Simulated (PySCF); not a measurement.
# CaCd at other levels of theory, part 2 of 2

PySCF 2.14.0; each run moves one setting of the base script, with the edits that it forces. Earlier steps stand in the parts before.

## (5) TDA

Variant 3 changes step after the SCF: analyze → tda; number of roots: none → 3.

Contents of input.py:

```python
from pyscf import gto, dft, tdscf

mol = gto.M(
    atom='Ca 0 0 0; Cd 0 0 2.841',
    basis='lanl2dz',
    ecp={'Ca': 'lanl2dz', 'Cd': 'lanl2dz'},
    charge=0,
    spin=0,
    verbose=4,
)
mf = dft.RKS(mol, xc='scan')
mf.kernel()
td = tdscf.TDA(mf)
td.nstates = 3
td.kernel()
td.analyze(verbose=3)
mf.dip_moment()
print('orbital energies (hartree):', mf.mo_energy[..., max(0, mol.nelec[1]-3):mol.nelec[0]+3].round(4))
```

The run is started by

```sh
> OMP_NUM_THREADS=1 python input.py
```

The program printed:

```text
PySCF version 2.14.0

[INPUT] verbose = 4
[INPUT] num. atoms = 2
[INPUT] num. electrons = 22
[INPUT] charge = 0
[INPUT] spin (= nelec alpha-beta = 2S) = 0
[INPUT] symmetry False subgroup None
[INPUT] Mole.unit = angstrom
[INPUT] Symbol           X                Y                Z      unit          X                Y                Z       unit  Magmom
[INPUT]  1 Ca     0.000000000000   0.000000000000   0.000000000000 AA    0.000000000000   0.000000000000   0.000000000000 Bohr   0.0
[INPUT]  2 Cd     0.000000000000   0.000000000000   2.841000000000 AA    0.000000000000   0.000000000000   5.368711919889 Bohr   0.0

nuclear repulsion = 22.3517301338965
number of shells = 11
number of NR pGTOs = 52
number of NR cGTOs = 30
basis = lanl2dz
ecp = {'Ca': 'lanl2dz', 'Cd': 'lanl2dz'}

******** <class 'pyscf.dft.rks.RKS'> ********
method = RKS
initial guess = minao
damping factor = 0
level_shift factor = 0
DIIS = <class 'pyscf.scf.diis.CDIIS'>
diis_start_cycle = 1
diis_space = 8
diis_damp = 0
SCF conv_tol = 1e-09
SCF conv_tol_grad = None
SCF max_cycles = 50
direct_scf = True
direct_scf_tol = 1e-13
XC library pyscf.dft.libxc version 7.0.0
    S. Lehtola, C. Steigemann, M. J.T. Oliveira, and M. A.L. Marques.,  SoftwareX 7, 1–5 (2018)
XC functionals = scan
    J. Sun, A. Ruzsinszky, and J. P. Perdew.,  Phys. Rev. Lett. 115, 036402 (2015)
    J. Sun, A. Ruzsinszky, and J. P. Perdew.,  Phys. Rev. Lett. 115, 036402 (2015)
radial grids:
    Treutler-Ahlrichs [JCP 102, 346 (1995); DOI:10.1063/1.469408] (M4) radial grids

becke partition: Becke, JCP 88, 2547 (1988); DOI:10.1063/1.454033
pruning grids: <function nwchem_prune>
grids dens level: 3
symmetrized grids: False
atomic radii adjust function: <function treutler_atomic_radii_adjust>
small_rho_cutoff = 0
Set gradient conv threshold to 3.16228e-05
Initial guess from minao.
tot grids = 42816
init E= -83.8772535495217

WARN: HOMO 0.128892846443666 == LUMO 0.128892846446302

cycle= 1 E= -83.0252946661402  delta_E= 0.852  |g|= 2.01  |ddm|= 4.68
  HOMO = -0.185838610270698  LUMO = -0.148906561936771  gap/eV = 1.00497
cycle= 2 E= -84.0026616276728  delta_E= -0.977  |g|= 0.732  |ddm|= 4.53
  HOMO = -0.11583122085234  LUMO = -0.0873285310764309  gap/eV = 0.77560
cycle= 3 E= -84.2738059983448  delta_E= -0.271  |g|= 0.273  |ddm|= 3.22
  HOMO = -0.122272995031687  LUMO = -0.0722740956964779  gap/eV = 1.36054
cycle= 4 E= -84.3500759417185  delta_E= -0.0763  |g|= 0.199  |ddm|= 2.18
  HOMO = -0.121655718937381  LUMO = -0.0754881156790213  gap/eV = 1.25628
cycle= 5 E= -84.3960314426399  delta_E= -0.046  |g|= 0.0283  |ddm|= 1.09
  HOMO = -0.128744181051809  LUMO = -0.0808336423145768  gap/eV = 1.30371
cycle= 6 E= -84.3965855067804  delta_E= -0.000554  |g|= 0.00495  |ddm|= 0.19
  HOMO = -0.129007483045009  LUMO = -0.0812317049478528  gap/eV = 1.30005
cycle= 7 E= -84.3966075201182  delta_E= -2.2e-05  |g|= 0.000596  |ddm|= 0.0307
  HOMO = -0.129140842307926  LUMO = -0.0812406044834645  gap/eV = 1.30343
cycle= 8 E= -84.3966078226614  delta_E= -3.03e-07  |g|= 0.000312  |ddm|= 0.00904
  HOMO = -0.129193062280027  LUMO = -0.0813329295787027  gap/eV = 1.30234
cycle= 9 E= -84.3966078948822  delta_E= -7.22e-08  |g|= 0.000138  |ddm|= 0.00225
  HOMO = -0.129205626349749  LUMO = -0.0813302478465848  gap/eV = 1.30276
cycle= 10 E= -84.396607927265  delta_E= -3.24e-08  |g|= 2.17e-05  |ddm|= 0.00097
  HOMO = -0.129206951947629  LUMO = -0.0813308093578738  gap/eV = 1.30278
cycle= 11 E= -84.3966079276586  delta_E= -3.94e-10  |g|= 2.68e-06  |ddm|= 9.08e-05
  HOMO = -0.129207305071779  LUMO = -0.0813308149603681  gap/eV = 1.30279
Extra cycle  E= -84.3966079276436  delta_E= 1.49e-11  |g|= 4.21e-06  |ddm|= 3.4e-05
converged SCF energy = -84.3966079276436

******** <class 'pyscf.tdscf.rks.TDA'> for <class 'pyscf.dft.rks.RKS'> ********
nstates = 3 singlet
deg_eia_thresh = 1.000e-03
wfnsym = None
conv_tol = 1e-05
eigh lindep = 1e-12
eigh level_shift = 0
eigh max_cycle = 100

Excitation energies (eV)
[1.58459285 1.58459286 3.34019739]

** Singlet excitation energies and oscillator strengths **
Excited State   1:      1.58459 eV    782.44 nm  f=0.0511
Excited State   2:      1.58459 eV    782.44 nm  f=0.0511
Excited State   3:      3.34020 eV    371.19 nm  f=0.5044
Dipole moment(X, Y, Z, Debye): -0.00000,  0.00000,  1.22545
orbital energies (hartree): [-0.5943 -0.2559 -0.1292 -0.0813 -0.0813 -0.0544]
```

Wall time 7.8 s (1 thread of Arm Neoverse V1, shared host); peak memory 0.24 GiB.

Outcome: E(SCF) = -84.396608 Eh (no change), 11 cycles, μ = 1.23 D, excitations 1.58, 1.58, 3.34 eV.

Spectrum from the printed roots.

excitation energy (eV) (relative intensity): 1.58 (20), 3.34 (100)

## (6) Pw6b95

Variant 4 changes functional: scan → pw6b95.

Contents of input.py:

```python
from pyscf import gto, dft

mol = gto.M(
    atom='Ca 0 0 0; Cd 0 0 2.841',
    basis='lanl2dz',
    ecp={'Ca': 'lanl2dz', 'Cd': 'lanl2dz'},
    charge=0,
    spin=0,
    verbose=4,
)
mf = dft.RKS(mol, xc='pw6b95')
mf.kernel()
mf.mulliken_pop()
mf.dip_moment()
print('orbital energies (hartree):', mf.mo_energy[..., max(0, mol.nelec[1]-3):mol.nelec[0]+3].round(4))
```

The run is started by

```sh
> OMP_NUM_THREADS=1 python input.py
```

The program printed:

```text
PySCF version 2.14.0

[INPUT] verbose = 4
[INPUT] num. atoms = 2
[INPUT] num. electrons = 22
[INPUT] charge = 0
[INPUT] spin (= nelec alpha-beta = 2S) = 0
[INPUT] symmetry False subgroup None
[INPUT] Mole.unit = angstrom
[INPUT] Symbol           X                Y                Z      unit          X                Y                Z       unit  Magmom
[INPUT]  1 Ca     0.000000000000   0.000000000000   0.000000000000 AA    0.000000000000   0.000000000000   0.000000000000 Bohr   0.0
[INPUT]  2 Cd     0.000000000000   0.000000000000   2.841000000000 AA    0.000000000000   0.000000000000   5.368711919889 Bohr   0.0

nuclear repulsion = 22.3517301338965
number of shells = 11
number of NR pGTOs = 52
number of NR cGTOs = 30
basis = lanl2dz
ecp = {'Ca': 'lanl2dz', 'Cd': 'lanl2dz'}

******** <class 'pyscf.dft.rks.RKS'> ********
method = RKS
initial guess = minao
damping factor = 0
level_shift factor = 0
DIIS = <class 'pyscf.scf.diis.CDIIS'>
diis_start_cycle = 1
diis_space = 8
diis_damp = 0
SCF conv_tol = 1e-09
SCF conv_tol_grad = None
SCF max_cycles = 50
direct_scf = True
direct_scf_tol = 1e-13
XC library pyscf.dft.libxc version 7.0.0
    S. Lehtola, C. Steigemann, M. J.T. Oliveira, and M. A.L. Marques.,  SoftwareX 7, 1–5 (2018)
XC functionals = pw6b95
    Y. Zhao and D. G. Truhlar.,  J. Phys. Chem. A 109, 5656 (2005)
radial grids:
    Treutler-Ahlrichs [JCP 102, 346 (1995); DOI:10.1063/1.469408] (M4) radial grids

becke partition: Becke, JCP 88, 2547 (1988); DOI:10.1063/1.454033
pruning grids: <function nwchem_prune>
grids dens level: 3
symmetrized grids: False
atomic radii adjust function: <function treutler_atomic_radii_adjust>
small_rho_cutoff = 0
Set gradient conv threshold to 3.16228e-05
Initial guess from minao.
tot grids = 42816
init E= -84.4168927739218

WARN: HOMO 0.0333596427696909 == LUMO 0.0333596427696923

cycle= 1 E= -83.5879576263034  delta_E= 0.829  |g|= 1.82  |ddm|=  4.4
  HOMO = -0.262122217399614  LUMO = -0.19340679294359  gap/eV = 1.86984
cycle= 2 E= -84.4319214913768  delta_E= -0.844  |g|= 0.668  |ddm|= 4.13
  HOMO = -0.133063703776062  LUMO = -0.0811386162361827  gap/eV = 1.41295
cycle= 3 E= -84.6303509066873  delta_E= -0.198  |g|= 0.138  |ddm|= 2.16
  HOMO = -0.143018784729624  LUMO = -0.0614572749694658  gap/eV = 2.21940
cycle= 4 E= -84.6454462120759  delta_E= -0.0151  |g|= 0.0708  |ddm|= 0.891
  HOMO = -0.142288610484812  LUMO = -0.0610831913786333  gap/eV = 2.20971
cycle= 5 E= -84.6509656314138  delta_E= -0.00552  |g|= 0.0138  |ddm|= 0.377
  HOMO = -0.145033443873107  LUMO = -0.0614037746520363  gap/eV = 2.27568
cycle= 6 E= -84.6510549616452  delta_E= -8.93e-05  |g|= 0.000939  |ddm|= 0.0352
  HOMO = -0.14518026936975  LUMO = -0.0613947224777285  gap/eV = 2.27992
cycle= 7 E= -84.6510561810145  delta_E= -1.22e-06  |g|= 9.17e-05  |ddm|= 0.00961
  HOMO = -0.14517418131165  LUMO = -0.0614083436118423  gap/eV = 2.27938
cycle= 8 E= -84.6510561893662  delta_E= -8.35e-09  |g|= 2.79e-05  |ddm|= 0.0016
  HOMO = -0.145170781717462  LUMO = -0.061400424238294  gap/eV = 2.27951
cycle= 9 E= -84.6510561904296  delta_E= -1.06e-09  |g|= 5.6e-06  |ddm|= 0.000185
  HOMO = -0.145169946737456  LUMO = -0.0613997609756919  gap/eV = 2.27950
cycle= 10 E= -84.6510561904618  delta_E= -3.23e-11  |g|= 4.06e-07  |ddm|= 4.44e-05
  HOMO = -0.145169816421099  LUMO = -0.0613997220995549  gap/eV = 2.27950
Extra cycle  E= -84.6510561904621  delta_E= -2.56e-13  |g|= 3.98e-07  |ddm|= 4.18e-06
converged SCF energy = -84.6510561904621
 ** Mulliken pop  **
pop of  0 Ca 3s           2.01828
pop of  0 Ca 4s           0.30403
pop of  0 Ca 5s           1.32855
pop of  0 Ca 3px          1.98967
pop of  0 Ca 3py          1.98967
pop of  0 Ca 3pz          1.99137
pop of  0 Ca 4px          0.01169
pop of  0 Ca 4py          0.01169
pop of  0 Ca 4pz          0.10766
pop of  0 Ca 5px         -0.00048
pop of  0 Ca 5py         -0.00048
pop of  0 Ca 5pz         -0.03917
pop of  1 Cd 5s           0.61587
pop of  1 Cd 6s           1.39205
pop of  1 Cd 5px          0.00042
pop of  1 Cd 5py          0.00042
pop of  1 Cd 5pz          0.13030
pop of  1 Cd 6px         -0.00011
pop of  1 Cd 6py         -0.00011
pop of  1 Cd 6pz          0.15014
pop of  1 Cd 4dxy         1.79008
pop of  1 Cd 4dyz         1.78191
pop of  1 Cd 4dz^2        1.77911
pop of  1 Cd 4dxz         1.78191
pop of  1 Cd 4dx2-y2      1.79008
pop of  1 Cd 5dxy         0.20992
pop of  1 Cd 5dyz         0.21689
pop of  1 Cd 5dz^2        0.22181
pop of  1 Cd 5dxz         0.21689
pop of  1 Cd 5dx2-y2      0.20992
 ** Mulliken atomic charges  **
charge of    0Ca =      0.28751
charge of    1Cd =     -0.28751
Dipole moment(X, Y, Z, Debye): -0.00000, -0.00000,  1.07010
orbital energies (hartree): [-0.6457 -0.2738 -0.1452 -0.0614 -0.0614 -0.0369]
```

It took 1.8 s on 1 thread of Arm Neoverse V1, shared host.

Result: E(SCF) = -84.651056 Eh, 10 cycles, μ = 1.07 D.

## (7) All runs together

This closing draws on all 2 parts.

| run | E(SCF) (hartree) | from base (eV) | cycles | gap (eV) | SCF dipole (D) | after the SCF |
| --- | --- | --- | --- | --- | --- | --- |
| base | -84.396608 | 0 | 11 | 1.30 | 1.23 | n/a |
| b3lyp | -84.596570 | not comparable | 10 | 2.03 | 1.06 | n/a |
| tpss | -84.675369 | not comparable | 10 | 1.24 | 1.49 | n/a |
| TDA | -84.396608 | 0.0000 | 11 | 1.30 | 1.23 | lowest root found 1.58 eV |
| pw6b95 | -84.651056 | not comparable | 10 | 2.28 | 1.07 | n/a |

Wall time on 1 thread of Arm Neoverse V1, shared host, start-up included: base 2.1 s; b3lyp 1.5 s; tpss 2 s; TDA 7.8 s; pw6b95 1.8 s.

The gap between the frontier levels is 1.2 eV with tpss (0 % exact exchange) and 2.3 eV with pw6b95 (28 %): exact exchange opens it. A lower total energy from another functional means nothing by itself. The dearest run is “TDA”, at 7.8 s against 2.1 s.
